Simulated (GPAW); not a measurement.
# Cd2Ag3 in GPAW: relaxation of the atoms with PBEsol+D3(BJ)+ATM

Aim: the relaxation of the atoms of Cd2Ag3 with PBEsol+D3(BJ)+ATM.

Everything below comes from runs of GPAW 26.7.0. Logs are shortened: lines on timing, memory, paths and dates and some standing lists are left out, and cuts for length are marked. The log counts tension as positive stress, the text compression.

## (1) The cell of the first run

The cell holds a slab with vacuum, 5 atoms: a = 3.021 Å, b = 3.021 Å, c = 24.567 Å, α = 90.00°, β = 90.00°, γ = 120.00°.

## (2) Relaxation of the atoms, PBEsol+D3(BJ)+ATM (the (0 0 1) slab of CdAg, cut from the database cell, not relaxed)

File run.py:

```python
import numpy as np
from ase import Atoms
from ase.calculators.mixing import SumCalculator
from ase.constraints import FixAtoms
from ase.io import write
from ase.optimize import FIRE
from dftd3.ase import DFTD3
from gpaw import GPAW, PW, setup_paths

setup_paths.insert(0, '.')

atoms = Atoms(['Ag', 'Cd', 'Ag', 'Cd', 'Ag'],
              cell=[[3.0214094453, 0, 0.0],
                    [-1.5107047225, 2.6166173348, 0.0],
                    [0.0, 0.0, 24.5667783488]],
              scaled_positions=[[0.6666666667, 0.3333333333, 0.3052903353],
                                [0.0, 0.0, 0.4026451677],
                                [0.3333333333, 0.6666666667, 0.5],
                                [0.6666666667, 0.3333333333, 0.5973548323],
                                [0.0, 0.0, 0.6947096647]],
              pbc=True)
atoms.pbc = (True, True, False)
atoms.set_constraint(FixAtoms([0, 1]))

calc = GPAW(mode=PW(450),
            xc='PBEsol',
            kpts={'size': (10, 10, 1), 'gamma': True},
            occupations={'name': 'fermi-dirac', 'width': 0.05},
            nbands=61,
            convergence={'density': 1e-05, 'energy': 1e-05},
            maxiter=150,
            poissonsolver={'dipolelayer': 'xy'},
            symmetry={'extra_ids': [1, 1, 0, 0, 0]},
            txt='gpaw.txt')
atoms.calc = SumCalculator([calc, DFTD3(damping='d3bj', params_tweaks=dict(method='pbesol', atm=True))])
opt = FIRE(atoms, trajectory='relax.traj', logfile='-')
done = opt.run(fmax=0.05, steps=60)
calc.write('gs.gpw')
write('result.traj', atoms)
print('Converged:', done)
print('Cell:', atoms.cell.cellpar().round(4))
print('Volume:', round(atoms.get_volume(), 4))
print(atoms.get_scaled_positions().round(5))

v = calc.get_electrostatic_potential().mean(axis=(0, 1))
z = np.arange(len(v)) * atoms.cell[2, 2] / len(v)
ef = calc.get_fermi_level()
np.savetxt('planar.dat', np.c_[z, v], fmt='%.4f')
below, above = np.interp([1.5, atoms.cell[2, 2] - 1.5], z, v) - ef
print(f'Work functions: bottom {below:.4f} eV, top {above:.4f} eV')
print('Dipole moment:', *calc.get_dipole_moment().round(5), 'e A')
```

Potentials or basis: PAW data sets generated in the run's folder for this functional, pw.

The run is started by

```bash
gpaw-setup -f PBEsol Ag Cd
OMP_NUM_THREADS=1 python run.py
```

gpaw.txt:

```text
__  _  _
 | _ |_)|_||  |
 |__||  | ||/\| - 26.7.0

Input parameters:
  mode=PW(ecut=450.00000000000006),
  convergence={'density': 1e-05, 'energy': 1e-05},
  kpts=MonkhorstPack(size=(10, 10, 1), gamma=True),
  maxiter=150,
  nbands=61,
  occupations=Occupations(name='fermi-dirac', width=0.05),
  poissonsolver=PoissonSolver(dipolelayer='xy'),
  symmetry=Symmetry(extra_ids=array([1, 1, 0, 0, 0])),
  xc=XC(name='PBEsol')

Diagonalizing LCAO Hamiltonian
Converting LCAO to pw mode

       Ag

            Cd

         Ag

       Cd

            Ag

Atoms  # Å, Bohr magnetons
|   | symbol |         x |        y |         z |    initial magnetic moments |
|---|--------|-----------|----------|-----------|-----------------------------|
| 0 |     Ag |  1.510705 | 0.872206 |  7.500000 | ( 0.0000,  0.0000,  0.0000) |
| 1 |     Cd |  0.000000 | 0.000000 |  9.891695 | ( 0.0000,  0.0000,  0.0000) |
| 2 |     Ag | -0.000000 | 1.744412 | 12.283389 | ( 0.0000,  0.0000,  0.0000) |
| 3 |     Cd |  1.510705 | 0.872206 | 14.675084 | ( 0.0000,  0.0000,  0.0000) |
| 4 |     Ag |  0.000000 | 0.000000 | 17.066778 | ( 0.0000,  0.0000,  0.0000) |

Unit cell  # Å
| periodic |         x |        y |         z |   lengths |     angles |
|----------|-----------|----------|-----------|-----------|------------|
|      yes |  3.021409 | 0.000000 |  0.000000 |  3.021409 |  90.000000 |
|      yes | -1.510705 | 2.616617 |  0.000000 |  3.021409 |  90.000000 |
|       no |  0.000000 | 0.000000 | 24.566778 | 24.566778 | 120.000000 |

Number of symmetries: 6
Symmetry operations  # r_c * U_cc + t_c -> r_c
|   | kind |            matrix            |
|---|------|------------------------------|
| 0 |  σ   |  1, 1, 0,  0,-1, 0,  0, 0, 1 |
| 1 |  E   |  1, 0, 0,  0, 1, 0,  0, 0, 1 |
| 2 |  C3  |  0, 1, 0, -1,-1, 0,  0, 0, 1 |
| 3 |  σ   |  0,-1, 0, -1, 0, 0,  0, 0, 1 |
| 4 |  σ   | -1, 0, 0,  1, 1, 0,  0, 0, 1 |
| 5 |  C3  | -1,-1, 0,  1, 0, 0,  0, 0, 1 |

BZ-sampling:
  Number of BZ points: 100
  Number of IBZ points: 14

  Monkhorst-Pack size: [10, 10, 1]
  Monkhorst-Pack shift: [0.05, 0.05, 0.0]

K-points  # in reciprocal-cell coordinates
|     |                                coordinates |     weight |
|-----|--------------------------------------------|------------|
|   0 | (  0.00000000,   0.00000000,   0.00000000) | 0.01000000 |
|   1 | (  0.10000000,   0.00000000,   0.00000000) | 0.06000000 |
|   2 | (  0.20000000,  -0.10000000,   0.00000000) | 0.06000000 |
|   3 | (  0.20000000,   0.00000000,   0.00000000) | 0.06000000 |
|   4 | (  0.30000000,  -0.10000000,   0.00000000) | 0.12000000 |
|   5 | (  0.30000000,   0.00000000,   0.00000000) | 0.06000000 |
|   6 | (  0.40000000,  -0.20000000,   0.00000000) | 0.06000000 |
|   7 | (  0.40000000,  -0.10000000,   0.00000000) | 0.12000000 |
|   8 | (  0.40000000,   0.00000000,   0.00000000) | 0.06000000 |
|   9 | (  0.40000000,   0.30000000,   0.00000000) | 0.06000000 |
| ... |                                            |            |
|  13 | (  0.50000000,   0.50000000,   0.00000000) | 0.03000000 |

Plane wave coefficients: 4244
Cutoff: 450.00000000000006 eV

Spin-components: 1 (collinear spins)
Bands:           61
Projectors:      30
Spin-degeneracy: 2
Datatype:        complex128

Density:
  Valence electrons: 75.0
  Components: 1
  Grid points: [ 15  15 125]
  Charge: 0.0  # |e|

Potential:
  Grid points: [ 15  15 125]

species:
  Ag:
    name:    Silver
    Z:       47.0
    valence: 17
    core:    30
    charge:  0.0  # [|e|]
    compensation charges:
      type: gauss
      rc: 0.40  # [Å]
      lmax: 2
    cutoffs:
      filter: 2.35  # [Å]
      core: 2.19  # [Å]
    projectors
    | kind |    occ | energy [eV] | rcut [Å] |
    |------|--------|-------------|----------|
    |   5s |  1.000 |      -4.417 |    1.286 |
    |   4p |  6.000 |     -58.524 |    1.328 |
    |   5p |  0.000 |      -0.670 |    1.328 |
    |   4d | 10.000 |      -7.455 |    1.180 |
    |    s |        |      22.795 |    1.286 |
    |    d |        |      19.756 |    1.180 |

    Using partial waves for Ag as LCAO basis

  Cd:
    name:    Cadmium
    Z:       48.0
    valence: 12
    core:    36
    charge:  0.0  # [|e|]
    compensation charges:
      type: gauss
      rc: 0.38  # [Å]
      lmax: 2
    cutoffs:
      filter: 2.12  # [Å]
      core: 2.62  # [Å]
    projectors
    | kind |    occ | energy [eV] | rcut [Å] |
    |------|--------|-------------|----------|
    |   5s |  2.000 |      -5.696 |    1.191 |
    |   5p |  0.000 |      -1.145 |    1.228 |
    |   4d | 10.000 |     -11.735 |    1.164 |
    |    s |        |      21.516 |    1.191 |
    |    p |        |      26.066 |    1.228 |
    |    d |        |      15.476 |    1.164 |

    Using partial waves for Cd as LCAO basis

Reference energy: -737791.523430  # eV

eigensolver:
  PPCG
  Converge bands: occupied
  niter=2

density mixing:
  MSR1-Mixer
  Pratt-step length: 0.05
  Maximum mixing coefficient: 0.75
  Old densities: 10
  SVD Regularization: 0.005
  Good broyden scale: 1.0
  Trust region scale: 1.0
  Backstep threshold: 4.0
  History deletion threshold: 6.0
  Fourier metric: weight=20.0, sigma=0.015

occupation numbers:
  Fermi-Dirac:
    width: 0.0500  # eV

<gpaw.new.pw.poisson.DipoleLayerPWPoissonSolver object>
xc functional:
  name: PBEsol with 2 nearest neighbor stencil

convergence criteria:
- Maximum integral of absolute [dens]ity change: 1e-05 electrons / valence electron
- Maximum [total energy] change in last 3 cyles: 1e-05 eV / valence electron
- Maximum integral of absolute [eigenst]ate change: 4e-08 eV^2 / valence electron
maximum number of iterations: 150

SCF iterations
|iter     | |      energy | eigst |  dens |
|---------|-|-------------|-------|-------|
|iter:   1| |  -12.828134 | -0.31 |       |
|iter:   2| |  -12.670173 | -1.94 | -1.36 |
|iter:   3| |  -22.701182 | -1.02 | -1.39 |
|iter:   4| |  -16.636321 | -0.89 | -1.03 |
|iter:   5| |  -13.467456 | -1.85 | -1.29 |
|iter:   6| |  -16.710300 | -2.00 | -1.61 |
|iter:   7| |  -12.292269 | -2.33 | -1.32 |
|iter:   8| |  -12.025020 | -2.73 | -1.88 |
|iter:   9| |  -12.034398 | -3.44 | -2.18 |
|iter:  10| |  -12.061225 | -3.35 | -2.41 |
|iter:  11| |  -12.025237 | -3.77 | -2.31 |
|iter:  12| |  -12.018158 | -4.41 | -2.59 |
[... 468 lines left out ...]
No gap
No difference between direct/indirect transitions
vacuum-level: 6.065  # V
Workfunctions: 4.591, 4.603 eV (top, bottom)

Forces  # eV/Ang
|       x |        y |        z |
|---------|----------|----------|
| 0.00000 | -0.00000 |  0.19296 |  # Ag   0
| 0.00000 | -0.00000 |  0.05319 |  # Cd   1
| 0.00000 |  0.00000 | -0.01839 |  # Ag   2
| 0.00000 |  0.00000 | -0.06843 |  # Cd   3
| 0.00000 |  0.00000 | -0.16082 |  # Ag   4

       Ag

            Cd

         Ag
[... 86 lines left out ...]
No gap
No difference between direct/indirect transitions
vacuum-level: 6.065  # V
Workfunctions: 4.591, 4.608 eV (top, bottom)

Forces  # eV/Ang
|        x |       y |        z |
|----------|---------|----------|
| -0.00000 | 0.00000 |  0.19083 |  # Ag   0
|  0.00000 | 0.00000 |  0.05142 |  # Cd   1
|  0.00000 | 0.00000 | -0.02723 |  # Ag   2
| -0.00000 | 0.00000 | -0.07370 |  # Cd   3
|  0.00000 | 0.00000 | -0.14257 |  # Ag   4

       Ag

            Cd

         Ag
[... 86 lines left out ...]
No gap
No difference between direct/indirect transitions
vacuum-level: 6.066  # V
Workfunctions: 4.592, 4.615 eV (top, bottom)

Forces  # eV/Ang
|        x |       y |        z |
|----------|---------|----------|
| -0.00000 | 0.00000 |  0.18847 |  # Ag   0
|  0.00000 | 0.00000 |  0.04851 |  # Cd   1
| -0.00000 | 0.00000 | -0.03751 |  # Ag   2
|  0.00000 | 0.00000 | -0.07879 |  # Cd   3
|  0.00000 | 0.00000 | -0.12127 |  # Ag   4

       Ag

            Cd

         Ag
[... 720 lines left out ...]
No gap
No difference between direct/indirect transitions
vacuum-level: 6.080  # V
Workfunctions: 4.620, 4.686 eV (top, bottom)

Forces  # eV/Ang
|       x |        y |        z |
|---------|----------|----------|
| 0.00000 |  0.00000 |  0.16822 |  # Ag   0
| 0.00000 | -0.00000 | -0.12946 |  # Cd   1
| 0.00000 |  0.00000 | -0.09754 |  # Ag   2
| 0.00000 |  0.00000 | -0.00620 |  # Cd   3
| 0.00000 |  0.00000 |  0.06444 |  # Ag   4

       Ag

            Cd

         Ag
[... 93 lines left out ...]
Forces  # eV/Ang
|        x |        y |        z |
|----------|----------|----------|
|  0.00000 |  0.00000 |  0.17050 |  # Ag   0
|  0.00000 |  0.00000 | -0.22929 |  # Cd   1
| -0.00000 |  0.00000 | -0.04020 |  # Ag   2
|  0.00000 |  0.00000 |  0.02665 |  # Cd   3
| -0.00000 | -0.00000 |  0.07333 |  # Ag   4

# Writing to gs.gpw (mode='')
```

Wall time 11 min (1 thread of Intel Xeon 6975P-C (Granite Rapids), shared host); peak memory 0.26 GiB.

Results:

- Free energy: -13.8191 eV
- Energy gained by relaxing: 14.4 meV/atom
- Ionic steps: 15
- Band gap on the k mesh: none (metal or under the smearing width)
- Dispersion energy per atom: -0.353 eV
- Dipole across the slab: 0.00 e·Å
- Work function of the upper face: 4.62 eV
- Work function of the lower face: 4.69 eV

The path:
```tsv
step	energy change (eV)	largest force (eV/Å)
1	0.0000	0.2946
2	-0.0010	0.2935
3	-0.0030	0.2924
4	-0.0058	0.2918
5	-0.0095	0.2903
6	-0.0138	0.2882
7	-0.0186	0.2859
8	-0.0238	0.2832
9	-0.0298	0.2796
10	-0.0364	0.2763
11	-0.0437	0.2731
12	-0.0513	0.2693
13	-0.0590	0.2669
14	-0.0663	0.2672
15	-0.0718	0.2702
```

Final structure:
```yaml
crystal:
  lattice:
    - [3.02141, 0.00000, 0.00000]
    - [-1.51070, 2.61662, 0.00000]
    - [0.00000, 0.00000, 24.56678]
  atoms:
    - { symbol: Ag, position: [0.66667, 0.33333, 0.30529] }
    - { symbol: Cd, position: [0.00000, 0.00000, 0.40265] }
    - { symbol: Ag, position: [0.33333, 0.66667, 0.49594] }
    - { symbol: Cd, position: [0.66667, 0.33333, 0.58855] }
    - { symbol: Ag, position: [0.00000, 0.00000, 0.68166] }
```

Caveat: the cutoff is short for stress and forces, so pressures can be off by a GPa or more; the real-space grid changes only in steps as the cell moves.
